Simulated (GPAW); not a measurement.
The system is YCuF5.

```
Y Cu F
1.0
    -2.11615    3.47550    4.03327
     2.11615   -3.47550    4.03327
     2.11615    3.47550   -4.03327
Y Cu F
1 1 5
Direct
  0.50000 0.50000 0.00000
  0.00000 0.00000 0.00000
  0.50000 0.00000 0.50000
  0.77434 0.77434 0.00000
  0.22565 0.22565 0.00000
  0.18689 0.50000 0.68689
  0.81311 0.50000 0.31311
```

The cell comes from a database or a generator and needn't be the stable form of this composition.

Base run:

* Program: GPAW 26.7.0
* Functional: PBE
* Potentials or basis: GPAW PAW data sets (gpaw-data 1.2.1)
* Cutoff: 600 eV
* Basis: pw
* k mesh: 5 × 5 × 5
* Occupations: fermi-dirac, width 0.05 eV
* Spin: no spin polarisation

Its results: band gap on the k mesh none (metal or under the smearing width); pressure -0.5 GPa; largest force 0.313 eV/Å.

Problem. The run is repeated on the same cell with these changes: functional from PBE to LDA; potentials or basis from GPAW PAW data sets (gpaw-data 1.2.1) to the program's PAW data sets (release 1.2.1) made for this functional. What comes out?

Solution. Band gap on the k mesh none (metal or under the smearing width); pressure -7.1 GPa; largest force 0.171 eV/Å.

Caveats: with this Cu data set, volumes or pressures lay over 1.5 % or 2 GPa off other programs in two to four cells of ten; the cutoff is short for stress and forces, so pressures can be off by a GPa or more; an odd number of electrons without spin polarisation forces a metal; a magnetic or distorted state may lie lower; the run has no spin polarisation; semilocal functionals often make such compounds metallic where correlation or magnetic order opens a gap, which also shifts bond lengths.

Wall times with 7 atoms in the input: LDA single point, 3 min; PBE single point, 3 min. They ran on one thread of Arm Neoverse V1. The times give a sense of scale, and aren't a controlled comparison. The hosts were shared with other jobs, which can slow a run.
